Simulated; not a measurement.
# Cu: a two-dimensional strain map, part 2 of 2

The task, for Cu: strain the cell in the xy plane and along z independently.

DFT PBE, scalar-relativistic, plane waves, PAW. Earlier steps stand in the parts before.

## Step 17: Point p = 0.000, q = -0.015

Contents of input.yaml:

```yaml
crystal:
  lattice:
    - [0.0, 1.8075, 1.7803875]
    - [1.8075, 0.0, 1.7803875]
    - [1.8075, 1.8075, 0.0]
  atoms:
    - { symbol: Cu, position: [0.0, 0.0, 0.0] }
basis:
  ecutwfc: 420
kpoints:
  mp_grid: { grid: [22, 22, 22] }
hamiltonian:
  xc: pbe
scf:
  occupations: { method: gaussian, width: 0.15 }
output:
  forces: true
  stress: true
  eigenvalues: true
  write_density: true
  write_potential: true
  elf: true
  volumetric_format: npy
```

On the command line:

```sh
dft run input.yaml --threads 1 --pin off --max-ram 2560MiB --backend cpu --events-out ev --progress --plain --runs-dir out
```

What it wrote (excerpt; [...] marks lines left out):

```text
[...]
SCF converged after 6 iterations
Free energy (F): -6625.172541 eV
[...]
E sigma→0 (E₀):  -6625.171160 eV
Entropy (-TS):   -0.002761 eV (-2.761 meV/atom)
Fermi energy:    17.102583 eV
[...]
--- Forces (eV/Å), atoms counted from 1 ---
  atom   1  Cu    -0.00000000    -0.00000000    -0.00000000
[...]
--- Stress (GPa, compression-positive) ---
        3.846323      -0.000000       0.000000
       -0.000000       3.846323       0.000000
        0.000000       0.000000       4.727188
  P = ⅓ Tr σ = 4.1399 GPa (41.399 kbar)
--- Band table (eV; the first three rows and the last of 834) ---
  k-point 0: bands = ["-95.5158", "-52.8240", "-52.8240", "-52.8235", "7.5690", "14.0240", "14.0240", "14.0984", "14.8636", "14.9383", "39.8296", "42.4247", "42.4247", "42.4826"]
[...]
```

It took 7.1 s on 1 thread of Intel Xeon Platinum 8488C (Sapphire Rapids), shared host; peak memory 0.47 GiB.

Axes a, b and c in the maps are those of this run's conventional cell (a, b, c = 2.556, 2.556, 3.561 Å).

Density in a lattice plane of the grid's cell (edges 2.56 and 3.56 Å, at 0.000 of the third edge), which holds Cu.

Ten even steps from '0' (0.15 e/Å³) to '9' (70.06 e/Å³):
```
753100000000000135
321000000000000012
100000000000000000
000000000000000000
000000000000000000
000000000000000000
000000000000000000
000000000000000000
000000000000000000
000000000000000000
000000000000000000
000000000000000000
000000000000000000
000000000000000000
000000000000000000
000000000000000000
100000000000000000
321000000000000012
753100000000000135
974200000000000247
```
Columns run along the first of these edges and rows up along the second, over one cell in 18 and 20 even steps from the bottom left corner. Atoms in the plane (fractional): Cu at (0.00, 0.00).

ELF in the same plane.

Ten even steps from '0' (0.17) to '9' (0.93):
```
985310000000001358
543100000100000134
211000000100000011
000000001110000000
000000011111000000
000000111111100000
000011111111111000
000111111111111100
000111000000011100
000010000000001000
000111000000011100
000111111111111100
000011111111111000
000000111111100000
000000011111000000
000000001110000000
211000000100000011
543100000100000134
985310000000001358
997410000000001479
```
Columns run along the first of these edges and rows up along the second, over one cell in 18 and 20 even steps from the bottom left corner. Atoms in the plane (fractional): Cu at (0.00, 0.00).

Both are smooth fields of the valence electrons: close to the nuclei they are not physical.

## Step 18: p = 0.000, q = 0.015

Contents of input.yaml:

```yaml
crystal:
  lattice:
    - [0.0, 1.8075, 1.8346125]
    - [1.8075, 0.0, 1.8346125]
    - [1.8075, 1.8075, 0.0]
  atoms:
    - { symbol: Cu, position: [0.0, 0.0, 0.0] }
basis:
  ecutwfc: 420
kpoints:
  mp_grid: { grid: [22, 22, 22] }
hamiltonian:
  xc: pbe
scf:
  occupations: { method: gaussian, width: 0.15 }
output:
  forces: true
  stress: true
  eigenvalues: true
```

On the command line:

```sh
dft run input.yaml --threads 1 --pin off --max-ram 2560MiB --backend cpu --events-out ev --progress --plain --runs-dir out
```

What it wrote (excerpt; [...] marks lines left out):

```text
Warning: RAYON_NUM_THREADS=1 ignored (pool sized by the plan → 1); use --threads N
[...]
[... 3 set-up lines as earlier in the session ...]
[...]
Crystal: 1 atoms, lattice volume = 11.988 Å³
Basis set: ecut = 420 eV, 259 PW (Γ), exchange–correlation on 36×36×36 points (8 copies of the dense FFT grid, shifted against one another)
[...]
--- Forces (eV/Å), atoms counted from 1 ---
  atom   1  Cu     0.00000000     0.00000000     0.00000000
[...]
--- Stress (GPa, compression-positive) ---
       -0.070834       0.000000       0.000000
        0.000000      -0.070834       0.000000
        0.000000      -0.000000      -0.963472
  P = ⅓ Tr σ = -0.3684 GPa (-3.684 kbar)
--- Band table (eV; the first three rows and the last of 834) ---
  k-point 0: bands = ["-96.0889", "-53.4046", "-53.4043", "-53.4043", "7.1528", "13.4458", "13.5179", "13.5179", "14.2711", "14.3429", "38.9397", "41.2988", "41.3373", "41.3373"]
[...]
```

Wall time 5.1 s (1 thread of Intel Xeon Platinum 8488C (Sapphire Rapids), shared host); peak memory 0.46 GiB.

## Step 19: At p = 0.015, q = -0.030

Edit input.yaml of step 18 so:

```diff
@@ -2,5 +2,5 @@
   lattice:
-    - [0.0, 1.8075, 1.8346125]
-    - [1.8075, 0.0, 1.8346125]
-    - [1.8075, 1.8075, 0.0]
+    - [0.0, 1.8346125, 1.753275]
+    - [1.8346125, 0.0, 1.753275]
+    - [1.8346125, 1.8346125, 0.0]
   atoms:
```

On the command line:

```sh
dft run input.yaml --threads 1 --pin off --max-ram 2560MiB --backend cpu --events-out ev --progress --plain --runs-dir out
```

What it wrote (excerpt; [...] marks lines left out):

```text
Warning: RAYON_NUM_THREADS=1 ignored (pool sized by the plan → 1); use --threads N
[...]
[... 3 set-up lines as earlier in the session ...]
[...]
Crystal: 1 atoms, lattice volume = 11.802 Å³
Basis set: ecut = 420 eV, 257 PW (Γ), exchange–correlation on 36×36×36 points (8 copies of the dense FFT grid, shifted against one another)
[...]
--- Forces (eV/Å), atoms counted from 1 ---
  atom   1  Cu    -0.00000000    -0.00000000    -0.00000000
[...]
--- Stress (GPa, compression-positive) ---
        1.174637      -0.000000       0.000000
       -0.000000       1.174637       0.000000
        0.000000       0.000000       3.464228
  P = ⅓ Tr σ = 1.9378 GPa (19.378 kbar)
--- Band table (eV; the first three rows and the last of 834) ---
  k-point 0: bands = ["-95.7940", "-53.1062", "-53.1062", "-53.1043", "7.3672", "13.7125", "13.7125", "13.9245", "14.5002", "14.7141", "39.4348", "41.8692", "41.8692", "42.0292"]
[...]
```

Wall time 5.2 s (1 thread of Intel Xeon Platinum 8488C (Sapphire Rapids), shared host); peak memory 0.47 GiB.

## Step 20: At p = 0.015, q = 0.000

Edit input.yaml of step 19 so:

```diff
@@ -2,4 +2,4 @@
   lattice:
-    - [0.0, 1.8346125, 1.753275]
-    - [1.8346125, 0.0, 1.753275]
+    - [0.0, 1.8346125, 1.8075]
+    - [1.8346125, 0.0, 1.8075]
     - [1.8346125, 1.8346125, 0.0]
@@ -19 +19,5 @@
   eigenvalues: true
+  write_density: true
+  write_potential: true
+  elf: true
+  volumetric_format: npy
```

On the command line:

```sh
dft run input.yaml --threads 1 --pin off --max-ram 2560MiB --backend cpu --events-out ev --progress --plain --runs-dir out
```

What it wrote (excerpt; [...] marks lines left out):

```text
[...]
SCF converged after 6 iterations
Free energy (F): -6625.175020 eV
[...]
E sigma→0 (E₀):  -6625.173596 eV
Entropy (-TS):   -0.002846 eV (-2.846 meV/atom)
Fermi energy:    16.134255 eV
[...]
--- Forces (eV/Å), atoms counted from 1 ---
  atom   1  Cu     0.00000000     0.00000000    -0.00000000
[...]
--- Stress (GPa, compression-positive) ---
       -2.624561       0.000000       0.000000
        0.000000      -2.624561      -0.000000
        0.000000       0.000000      -1.853222
  P = ⅓ Tr σ = -2.3674 GPa (-23.674 kbar)
--- Band table (eV; the first three rows and the last of 834) ---
  k-point 0: bands = ["-96.3669", "-53.6859", "-53.6859", "-53.6855", "6.9517", "13.2015", "13.2015", "13.2702", "13.9844", "14.0532", "38.5053", "40.7662", "40.7662", "40.8020"]
[...]
```

Run time: 7.3 s. Hardware: 1 thread of Intel Xeon Platinum 8488C (Sapphire Rapids), shared host; peak memory 0.48 GiB.

The maps below are laid out on this run's own conventional cell (a, b, c = 2.595, 2.595, 3.615 Å).

Density in a lattice plane of the grid's cell (edges 2.59 and 3.62 Å, at 0.000 of the third edge), which holds Cu.

Ten even steps from '0' (0.14 e/Å³) to '9' (70.06 e/Å³):
```
653100000000000135
321000000000000012
100000000000000000
000000000000000000
000000000000000000
000000000000000000
000000000000000000
000000000000000000
000000000000000000
000000000000000000
000000000000000000
000000000000000000
000000000000000000
000000000000000000
000000000000000000
000000000000000000
100000000000000000
321000000000000012
653100000000000135
974200000000000247
```
Columns run along the first of these edges and rows up along the second, over one cell in 18 and 20 even steps from the bottom left corner. Atoms in the plane (fractional): Cu at (0.00, 0.00).

ELF in the same plane.

Ten even steps from '0' (0.17) to '9' (0.93):
```
985310000000001358
543100000100000134
211000000100000011
000000001110000000
000000011111000000
000000111111100000
000011111111111000
000011111111111000
000011000000011000
000000000000000000
000011000000011000
000011111111111000
000011111111111000
000000111111100000
000000011111000000
000000001110000000
211000000100000011
543100000100000134
985310000000001358
997410000000001479
```
Columns run along the first of these edges and rows up along the second, over one cell in 18 and 20 even steps from the bottom left corner. Atoms in the plane (fractional): Cu at (0.00, 0.00).

Both are smooth fields of the valence electrons: close to the nuclei they are not physical.

## Step 21: p = 0.015, q = 0.030

Contents of input.yaml:

```yaml
crystal:
  lattice:
    - [0.0, 1.8346125, 1.861725]
    - [1.8346125, 0.0, 1.861725]
    - [1.8346125, 1.8346125, 0.0]
  atoms:
    - { symbol: Cu, position: [0.0, 0.0, 0.0] }
basis:
  ecutwfc: 420
kpoints:
  mp_grid: { grid: [22, 22, 22] }
hamiltonian:
  xc: pbe
scf:
  occupations: { method: gaussian, width: 0.15 }
output:
  forces: true
  stress: true
  eigenvalues: true
```

On the command line:

```sh
dft run input.yaml --threads 1 --pin off --max-ram 2560MiB --backend cpu --events-out ev --progress --plain --runs-dir out
```

What it wrote (excerpt; [...] marks lines left out):

```text
Warning: RAYON_NUM_THREADS=1 ignored (pool sized by the plan → 1); use --threads N
[...]
[... 3 set-up lines as earlier in the session ...]
[...]
Crystal: 1 atoms, lattice volume = 12.532 Å³
Basis set: ecut = 420 eV, 259 PW (Γ), exchange–correlation on 36×36×36 points (8 copies of the dense FFT grid, shifted against one another)
[...]
--- Forces (eV/Å), atoms counted from 1 ---
  atom   1  Cu    -0.00000000     0.00000000    -0.00000000
[...]
--- Stress (GPa, compression-positive) ---
       -5.641041      -0.000000       0.000000
       -0.000000      -5.641041       0.000000
        0.000000       0.000000      -6.413214
  P = ⅓ Tr σ = -5.8984 GPa (-58.984 kbar)
--- Band table (eV; the first three rows and the last of 834) ---
  k-point 0: bands = ["-96.9061", "-54.2316", "-54.2314", "-54.2314", "6.5630", "12.6567", "12.7234", "12.7234", "13.4266", "13.4928", "37.6562", "39.6955", "39.7164", "39.7164"]
[...]
```

It took 5.2 s on 1 thread of Intel Xeon Platinum 8488C (Sapphire Rapids), shared host; peak memory 0.47 GiB.

## Step 22: At p = 0.030, q = -0.015

Edit input.yaml of step 21 so:

```diff
@@ -2,5 +2,5 @@
   lattice:
-    - [0.0, 1.8346125, 1.861725]
-    - [1.8346125, 0.0, 1.861725]
-    - [1.8346125, 1.8346125, 0.0]
+    - [0.0, 1.861725, 1.7803875]
+    - [1.861725, 0.0, 1.7803875]
+    - [1.861725, 1.861725, 0.0]
   atoms:
@@ -19 +19,5 @@
   eigenvalues: true
+  write_density: true
+  write_potential: true
+  elf: true
+  volumetric_format: npy
```

On the command line:

```sh
dft run input.yaml --threads 1 --pin off --max-ram 2560MiB --backend cpu --events-out ev --progress --plain --runs-dir out
```

What it wrote (excerpt; [...] marks lines left out):

```text
[...]
SCF converged after 6 iterations
Free energy (F): -6625.169299 eV
[...]
E sigma→0 (E₀):  -6625.167822 eV
Entropy (-TS):   -0.002954 eV (-2.954 meV/atom)
Fermi energy:    15.841617 eV
[...]
--- Forces (eV/Å), atoms counted from 1 ---
  atom   1  Cu     0.00000000     0.00000000    -0.00000000
[...]
--- Stress (GPa, compression-positive) ---
       -4.766378       0.000000       0.000000
        0.000000      -4.766378      -0.000000
        0.000000       0.000000      -2.741266
  P = ⅓ Tr σ = -4.0913 GPa (-40.913 kbar)
--- Band table (eV; the first three rows and the last of 834) ---
  k-point 0: bands = ["-96.6287", "-53.9512", "-53.9512", "-53.9497", "6.7632", "12.9083", "12.9083", "13.1044", "13.6438", "13.8408", "38.1280", "40.2479", "40.2479", "40.3505"]
[...]
```

Wall time 7.3 s (1 thread of Intel Xeon Platinum 8488C (Sapphire Rapids), shared host); peak memory 0.48 GiB.

Axes a, b and c in the maps are those of this run's conventional cell (a, b, c = 2.633, 2.633, 3.561 Å).

Density in a lattice plane of the grid's cell (edges 2.63 and 3.56 Å, at 0.000 of the third edge), which holds Cu.

Ten even steps from '0' (0.14 e/Å³) to '9' (70.06 e/Å³):
```
753100000000000135
321000000000000012
100000000000000000
000000000000000000
000000000000000000
000000000000000000
000000000000000000
000000000000000000
000000000000000000
000000000000000000
000000000000000000
000000000000000000
000000000000000000
000000000000000000
000000000000000000
000000000000000000
100000000000000000
321000000000000012
753100000000000135
974200000000000247
```
Columns run along the first of these edges and rows up along the second, over one cell in 18 and 20 even steps from the bottom left corner. Atoms in the plane (fractional): Cu at (0.00, 0.00).

ELF in the same plane.

Ten even steps from '0' (0.16) to '9' (0.93):
```
985310000000001358
543100000100000134
221000001110000012
000000001110000000
000000011111000000
000000111111100000
000001111111110000
000011111111111000
000011100000111000
000011000000011000
000011100000111000
000011111111111000
000001111111110000
000000111111100000
000000011111000000
000000001110000000
221000001110000012
543100000100000134
985310000000001358
996410000000001469
```
Columns run along the first of these edges and rows up along the second, over one cell in 18 and 20 even steps from the bottom left corner. Atoms in the plane (fractional): Cu at (0.00, 0.00).

Both are smooth fields of the valence electrons: close to the nuclei they are not physical.

## Step 23: At p = 0.030, q = 0.015

Contents of input.yaml:

```yaml
crystal:
  lattice:
    - [0.0, 1.861725, 1.8346125]
    - [1.861725, 0.0, 1.8346125]
    - [1.861725, 1.861725, 0.0]
  atoms:
    - { symbol: Cu, position: [0.0, 0.0, 0.0] }
basis:
  ecutwfc: 420
kpoints:
  mp_grid: { grid: [22, 22, 22] }
hamiltonian:
  xc: pbe
scf:
  occupations: { method: gaussian, width: 0.15 }
output:
  forces: true
  stress: true
  eigenvalues: true
```

On the command line:

```sh
dft run input.yaml --threads 1 --pin off --max-ram 2560MiB --backend cpu --events-out ev --progress --plain --runs-dir out
```

What it wrote (excerpt; [...] marks lines left out):

```text
Warning: RAYON_NUM_THREADS=1 ignored (pool sized by the plan → 1); use --threads N
[...]
[... 3 set-up lines as earlier in the session ...]
[...]
Crystal: 1 atoms, lattice volume = 12.718 Å³
Basis set: ecut = 420 eV, 259 PW (Γ), exchange–correlation on 36×36×36 points (8 copies of the dense FFT grid, shifted against one another)
[...]
--- Forces (eV/Å), atoms counted from 1 ---
  atom   1  Cu     0.00000000     0.00000000     0.00000000
[...]
--- Stress (GPa, compression-positive) ---
       -7.680337       0.000000       0.000000
        0.000000      -7.680337       0.000000
        0.000000       0.000000      -7.002010
  P = ⅓ Tr σ = -7.4542 GPa (-74.542 kbar)
--- Band table (eV; the first three rows and the last of 834) ---
  k-point 0: bands = ["-97.1677", "-54.4962", "-54.4962", "-54.4959", "6.3751", "12.4259", "12.4259", "12.4894", "13.1566", "13.2200", "37.2415", "39.1807", "39.1807", "39.1998"]
[...]
```

It took 5.3 s on 1 thread of Intel Xeon Platinum 8488C (Sapphire Rapids), shared host; peak memory 0.47 GiB.

## Step 24: Point p = -0.015, q = -0.015

Edit input.yaml of step 23 so:

```diff
@@ -2,5 +2,5 @@
   lattice:
-    - [0.0, 1.861725, 1.8346125]
-    - [1.861725, 0.0, 1.8346125]
-    - [1.861725, 1.861725, 0.0]
+    - [0.0, 1.7803875, 1.7803875]
+    - [1.7803875, 0.0, 1.7803875]
+    - [1.7803875, 1.7803875, 0.0]
   atoms:
```

On the command line:

```sh
dft run input.yaml --threads 1 --pin off --max-ram 2560MiB --backend cpu --events-out ev --progress --plain --runs-dir out
```

What it wrote (excerpt; [...] marks lines left out):

```text
[...]
SCF converged after 6 iterations
Free energy (F): -6625.158410 eV
[...]
E sigma→0 (E₀):  -6625.157034 eV
Entropy (-TS):   -0.002751 eV (-2.751 meV/atom)
Fermi energy:    17.781599 eV
[...]
--- Forces (eV/Å), atoms counted from 1 ---
  atom   1  Cu    -0.00000000    -0.00000000     0.00000000
[...]
--- Stress (GPa, compression-positive) ---
        9.392524       0.000000       0.000000
        0.000000       9.392524       0.000000
       -0.000000      -0.000000       9.392524
  P = ⅓ Tr σ = 9.3925 GPa (93.925 kbar)
--- Band table (eV; the first three rows and the last of 328) ---
  k-point 0: bands = ["-94.9203", "-52.2203", "-52.2203", "-52.2203", "8.0037", "14.6241", "14.6241", "14.6241", "15.5186", "15.5186", "40.7407", "43.5915", "43.5915", "43.5915"]
[...]
```

Wall time 2 s (1 thread of Intel Xeon Platinum 8488C (Sapphire Rapids), shared host); peak memory 0.36 GiB.

## Step 25: p = -0.015, q = 0.015

Edit input.yaml of step 24 so:

```diff
@@ -2,4 +2,4 @@
   lattice:
-    - [0.0, 1.7803875, 1.7803875]
-    - [1.7803875, 0.0, 1.7803875]
+    - [0.0, 1.7803875, 1.8346125]
+    - [1.7803875, 0.0, 1.8346125]
     - [1.7803875, 1.7803875, 0.0]
```

On the command line:

```sh
dft run input.yaml --threads 1 --pin off --max-ram 2560MiB --backend cpu --events-out ev --progress --plain --runs-dir out
```

What it wrote (excerpt; [...] marks lines left out):

```text
[...]
SCF converged after 6 iterations
Free energy (F): -6625.171353 eV
[...]
E sigma→0 (E₀):  -6625.169975 eV
Entropy (-TS):   -0.002756 eV (-2.756 meV/atom)
Fermi energy:    17.109574 eV
[...]
--- Forces (eV/Å), atoms counted from 1 ---
  atom   1  Cu     0.00000000     0.00000000     0.00000000
[...]
--- Stress (GPa, compression-positive) ---
        4.883943       0.000000       0.000000
        0.000000       4.883943       0.000000
        0.000000      -0.000000       2.838468
  P = ⅓ Tr σ = 4.2021 GPa (42.021 kbar)
--- Band table (eV; the first three rows and the last of 834) ---
  k-point 0: bands = ["-95.5117", "-52.8201", "-52.8193", "-52.8193", "7.5723", "13.9516", "14.1053", "14.1053", "14.8266", "14.9799", "39.8493", "42.3900", "42.4934", "42.4934"]
[...]
```

Wall time 5.1 s (1 thread of Intel Xeon Platinum 8488C (Sapphire Rapids), shared host); peak memory 0.47 GiB.

## Step 26: p = 0.015, q = -0.015

Edit input.yaml of step 25 so:

```diff
@@ -2,5 +2,5 @@
   lattice:
-    - [0.0, 1.7803875, 1.8346125]
-    - [1.7803875, 0.0, 1.8346125]
-    - [1.7803875, 1.7803875, 0.0]
+    - [0.0, 1.8346125, 1.7803875]
+    - [1.8346125, 0.0, 1.7803875]
+    - [1.8346125, 1.8346125, 0.0]
   atoms:
```

On the command line:

```sh
dft run input.yaml --threads 1 --pin off --max-ram 2560MiB --backend cpu --events-out ev --progress --plain --runs-dir out
```

What it wrote (excerpt; [...] marks lines left out):

```text
[...]
SCF converged after 6 iterations
Free energy (F): -6625.175679 eV
[...]
E sigma→0 (E₀):  -6625.174258 eV
Entropy (-TS):   -0.002842 eV (-2.842 meV/atom)
Fermi energy:    16.455965 eV
[...]
--- Forces (eV/Å), atoms counted from 1 ---
  atom   1  Cu     0.00000000    -0.00000000     0.00000000
[...]
--- Stress (GPa, compression-positive) ---
       -0.841022      -0.000000       0.000000
       -0.000000      -0.841022      -0.000000
        0.000000       0.000000       0.723007
  P = ⅓ Tr σ = -0.3197 GPa (-3.197 kbar)
--- Band table (eV; the first three rows and the last of 834) ---
  k-point 0: bands = ["-96.0849", "-53.4006", "-53.4006", "-53.3995", "7.1559", "13.4527", "13.4527", "13.5920", "14.2392", "14.3793", "38.9594", "41.3111", "41.3111", "41.4002"]
[...]
```

It took 5.2 s on 1 thread of Intel Xeon Platinum 8488C (Sapphire Rapids), shared host; peak memory 0.47 GiB.

## Step 27: Point p = 0.015, q = 0.015

Edit input.yaml of step 26 so:

```diff
@@ -2,4 +2,4 @@
   lattice:
-    - [0.0, 1.8346125, 1.7803875]
-    - [1.8346125, 0.0, 1.7803875]
+    - [0.0, 1.8346125, 1.8346125]
+    - [1.8346125, 0.0, 1.8346125]
     - [1.8346125, 1.8346125, 0.0]
```

On the command line:

```sh
dft run input.yaml --threads 1 --pin off --max-ram 2560MiB --backend cpu --events-out ev --progress --plain --runs-dir out
```

What it wrote (excerpt; [...] marks lines left out):

```text
Warning: RAYON_NUM_THREADS=1 ignored (pool sized by the plan → 1); use --threads N
[...]
[... 3 set-up lines as earlier in the session ...]
[...]
Crystal: 1 atoms, lattice volume = 12.350 Å³
Basis set: ecut = 420 eV, 259 PW (Γ), exchange–correlation on 36×36×36 points (8 copies of the dense FFT grid, shifted against one another)
[...]
--- Forces (eV/Å), atoms counted from 1 ---
  atom   1  Cu    -0.00000000    -0.00000000    -0.00000000
[...]
--- Stress (GPa, compression-positive) ---
       -4.221655      -0.000000       0.000000
        0.000000      -4.221655       0.000000
        0.000000      -0.000000      -4.221655
  P = ⅓ Tr σ = -4.2217 GPa (-42.217 kbar)
--- Band table (eV; the first three rows and the last of 328) ---
  k-point 0: bands = ["-96.6405", "-53.9628", "-53.9628", "-53.9628", "6.7541", "12.9586", "12.9586", "12.9586", "13.7357", "13.7357", "38.0713", "40.2347", "40.2347", "40.2347"]
[...]
```

Run time: 2.1 s. Hardware: 1 thread of Intel Xeon Platinum 8488C (Sapphire Rapids), shared host; peak memory 0.39 GiB.

## Step 28: All points together

Energy above the undisturbed cell in meV/atom; points alike by symmetry are filled in, and a dash was not computed:

| p \ q | -0.030 | -0.015 | 0.000 | 0.015 | 0.030 |
| --- | --- | --- | --- | --- | --- |
| -0.030 | 62.0 | 44.5 | 31.2 | 21.7 | 16.0 |
| -0.015 | 29.7 | 17.7 | 9.5 | 4.8 | 3.3 |
| 0.000 | 10.6 | 3.6 | 0.0 | -0.4 | 2.1 |
| 0.015 | 2.8 | 0.4 | 1.1 | 4.6 | 10.6 |
| 0.030 | 5.0 | 6.8 | 11.3 | 18.4 | 27.7 |

Pressure in GPa:

```csv
p \ q,-0.030,-0.015,0.000,0.015,0.030
-0.030,19.0,15.6,12.4,9.6,7.0
-0.015,12.4,9.4,6.7,4.2,1.9
0.000,6.7,4.1,1.8,-0.4,-2.3
0.015,1.9,-0.3,-2.4,-4.2,-5.9
0.030,-2.1,-4.1,-5.9,-7.5,-8.9
```

## Step 29: Results

This closing draws on all 2 parts.

```
                         quantity                                       value
                    highest point  62.0 meV/atom at (p, q) = (-0.030, -0.030)
lowest point away from the origin             -0.4 meV/atom at (0.000, 0.015)
```

In words: Of the points run, the lowest is (0.000, 0.015), 0.4 meV/atom below the undisturbed cell, which was taken as given and not relaxed at this level. At |p| = |q| = 0.030, points where p and q have the same sign cost 44.9 meV/atom on average, those of opposite sign 10.5: stretching in the plane is cheaper with a contraction along z.
